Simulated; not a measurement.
# The cluster B8+: the relaxed shape and its frontier levels

Aim: characterise the cluster B8+ as a doublet: its structure, frontier levels and distribution of charge and spin.

Method: UKS PBE0-D4/def2-TZVP; program: unnamed code, Gaussian basis.

Plan: a search for the lowest solution at PBE-D4/def2-SVP; a single point at PBE0-D4/def2-TZVP.

4 further runs of the same task are left out: 4 set aside as unsound or not needed. Runs told in other sessions of the task aren't counted.

## 1. The geometry

The doublet was relaxed beforehand with PBE-D4/def2-SVP. At that level it is the lowest of the isomers that a small search found.

8 atoms, charge 1, spin multiplicity 2.

Atoms are counted from 1 here; the program's logs count them from 0.

Bond lengths: B1–B2 1.569 Å, B1–B3 1.580 Å, B1–B5 1.853 Å, B2–B5 1.834 Å, B2–B8 1.611 Å, B3–B5 1.823 Å, B3–B6 1.618 Å, B4–B5 1.841 Å, B4–B7 1.565 Å, B4–B8 1.603 Å, B5–B6 1.818 Å, B5–B7 1.850 Å, B5–B8 1.813 Å, B6–B7 1.589 Å. Angles: B2–B1–B3 127.8°, B2–B1–B5 64.2°, B3–B1–B5 63.6°, B1–B2–B5 65.5°, B1–B2–B8 128.6°, B5–B2–B8 63.1°, B1–B3–B5 65.5°, B1–B3–B6 129.0°, B5–B3–B6 63.4°, B5–B4–B7 65.2°, B5–B4–B8 63.1°, B7–B4–B8 128.3°, B1–B5–B2 50.4°, B1–B5–B3 50.9°, B1–B5–B4 154.8°, B1–B5–B6 103.7°, B1–B5–B7 155.0°, B1–B5–B8 102.8° and more.

The ion is computed in the gas phase, without counter-ions or solvent.

Bonds by kind at the end (by distance):

| bond | count | shortest (Å) | longest (Å) |
| --- | --- | --- | --- |
| B–B | 14 | 1.565 | 1.853 |

## 2. Searching for the lowest solution, PBE-D4/def2-SVP

start.molden holds the orbitals of an earlier run on this state, given as this run's starting guess.

The input, in.yaml:

```yaml
crystal:
  periodic: [false, false, false]
  atoms:
    - {symbol: B, position_ang: [-1.365168, 1.252468, 0.033011]}
    - {symbol: B, position_ang: [-1.816338, -0.249894, 0.027113]}
    - {symbol: B, position_ang: [0.108802, 1.819826, 0.014179]}
    - {symbol: B, position_ang: [0.698288, -1.702709, -0.026626]}
    - {symbol: B, position_ang: [-0.000134, 0.000014, 0.000352]}
    - {symbol: B, position_ang: [1.510210, 1.011467, -0.016555]}
    - {symbol: B, position_ang: [1.763935, -0.556584, -0.033783]}
    - {symbol: B, position_ang: [-0.899606, -1.574587, 0.002299]}
basis:
  gaussian: {orbitals: def2-SVP, initial_orbitals: start.molden}
total_charge: 1
magnetization: {spin_polarized: true, initial_magnetization: 1}
hamiltonian: {xc: pbe, dispersion: d4}
output: {orbitals: {seedname: orbitals}}
```

Command:

```console
$ dft run in.yaml --threads 4 --pin off --events-out ev --progress --plain --max-ram 4787MiB
```

The program printed:

```text
Functional definition: PBE
  name "PBE"
  cite "Perdew, Burke & Ernzerhof, Phys. Rev. Lett. 77, 3865 (1996) doi:10.1103/PhysRevLett.77.3865"
  parent pbe
  parameter kappa = 0.804
  parameter beta = 0.06672455060314922
  exchange = pbe_x(kappa = kappa, mu = beta*pi^2/3)
  correlation = pbe_c(beta = beta)
1232 factors; their error is unknown
mean field evaluation 1: about -5251.8995 eV, gradient 9.9e1 eV
mean field evaluation 2: about -5287.8969 eV, gradient 6.2e1 eV
mean field evaluation 4: about -5362.0284 eV, gradient 2.4e1 eV
mean field evaluation 8: about -5381.9231 eV, gradient 4.1e-1 eV
mean field evaluation 16: about -5381.8801 eV, gradient 2.4e-5 eV
mean field evaluation 32: about -5381.9330 eV, gradient 1.7e-1 eV
mean field evaluation 64: about -5380.7056 eV, gradient 3.9e0 eV
mean field evaluation 96: about -5379.7505 eV, gradient 1.7e0 eV
mean field evaluation 128: about -5381.6917 eV, gradient 8.6e-2 eV
mean field -5381.88010719 eV, -197.7804459697 hartree, gradient 4.3e-6 eV, S^2 0.755620; 11 other end points of the search recorded, 0 dependent functions left out
reference -5381.88014646 eV, -197.7804474131 hartree; 20, 19 occupied and 92, 93 virtual orbitals, 1232 factors
Total energy: -5382.14101717 eV, -197.7900342350 hartree
```

Run time: 6.5 s. Hardware: 4 threads of Intel Xeon Platinum 8488C, shared host.

Report: HOMO -11.46 eV, LUMO -11.30 eV (over both spins); ⟨S²⟩ 0.756 (pure: 0.75).

## 3. Single point, PBE0-D4/def2-TZVP

in.yaml, as its differences from that of step 2:

```diff
@@ -12,6 +12,7 @@
 basis:
-  gaussian: {orbitals: def2-SVP, initial_orbitals: start.molden}
+  gaussian: {orbitals: def2-TZVP, initial_orbitals: start.molden}
 total_charge: 1
 magnetization: {spin_polarized: true, initial_magnetization: 1}
-hamiltonian: {xc: pbe, dispersion: d4}
+hamiltonian: {xc: pbe0, dispersion: d4}
+scf: {omitted_lower_state_checks: [starts]}
 output: {orbitals: {seedname: orbitals}}
```

Launched as before.

The program printed:

```text
Functional definition: PBE0
  name "PBE0"
  cite "Adamo & Barone, J. Chem. Phys. 110, 6158 (1999) doi:10.1063/1.478522"
  cite "Perdew, Burke & Ernzerhof, Phys. Rev. Lett. 77, 3865 (1996) doi:10.1103/PhysRevLett.77.3865"
  parent pbe
  parameter a = 0.25
  parameter kappa = 0.804
  parameter beta = 0.06672455060314922
  exchange = (1 - a)*pbe_x(kappa = kappa, mu = beta*pi^2/3) + a*exact_x
  correlation = pbe_c(beta = beta)
these checks for a lower state are left out or cut short: starts
1352 factors; their error is unknown
mean field evaluation 1: about -5385.4376 eV, gradient 6.2e1 eV
mean field evaluation 2: about -5388.1070 eV, gradient 2.0e0 eV
mean field evaluation 4: about -5388.1250 eV, gradient 3.5e-1 eV
mean field evaluation 8: about -5388.1255 eV, gradient 1.5e-5 eV
mean field -5388.12553052 eV, -198.0099610440 hartree, gradient 9.6e-6 eV, S^2 0.764335; 0 other end points of the search recorded, 0 dependent functions left out
reference -5388.12556707 eV, -198.0099623872 hartree; 20, 19 occupied and 228, 229 virtual orbitals, 1352 factors
Total energy: -5388.34594765 eV, -198.0180612241 hartree
Checks for a lower state left out: starts
```

Wall time 11 s (4 threads of Intel Xeon Platinum 8488C, shared host); peak memory 1.1 GiB.

HOMO -12.18 eV, LUMO -10.41 eV (over both spins); ⟨S²⟩ 0.764 (pure: 0.75).

Mulliken charges, from this run's orbitals:

| atom | value (e) |
| --- | --- |
| B1 | 0.10 |
| B2 | 0.16 |
| B3 | 0.19 |
| B4 | 0.14 |
| B5 | -0.10 |
| B6 | 0.20 |
| B7 | 0.11 |
| B8 | 0.21 |

Mulliken spin populations:

| atom | value (e) |
| --- | --- |
| B1 | 0.35 |
| B2 | 0.17 |
| B3 | 0.07 |
| B4 | 0.24 |
| B5 | -0.11 |
| B6 | 0.01 |
| B7 | 0.32 |
| B8 | -0.04 |

Largest Mayer bond orders: B4–B7 1.31; B1–B2 1.28; B1–B3 1.22; B6–B7 1.18; B4–B8 1.13; B2–B8 1.11; B3–B6 1.11; B5–B8 0.49; B5–B6 0.49; B3–B5 0.48.

## 4. Outcome

| quantity | value |
| --- | --- |
| point group | Cs |
| commonest bond | B–B, 14 of mean length 1.712 Å |
| HOMO, LUMO at PBE0-D4/def2-TZVP (over both spins) | -12.18, -10.41 eV |
| ⟨S²⟩ | 0.764 |

**Reading.** No usable vibrations, so a minimum isn't proven. Whether this spin is the lowest isn't tested here. The point group is read from a loosely relaxed geometry; soft torsions can leave it below the true symmetry.
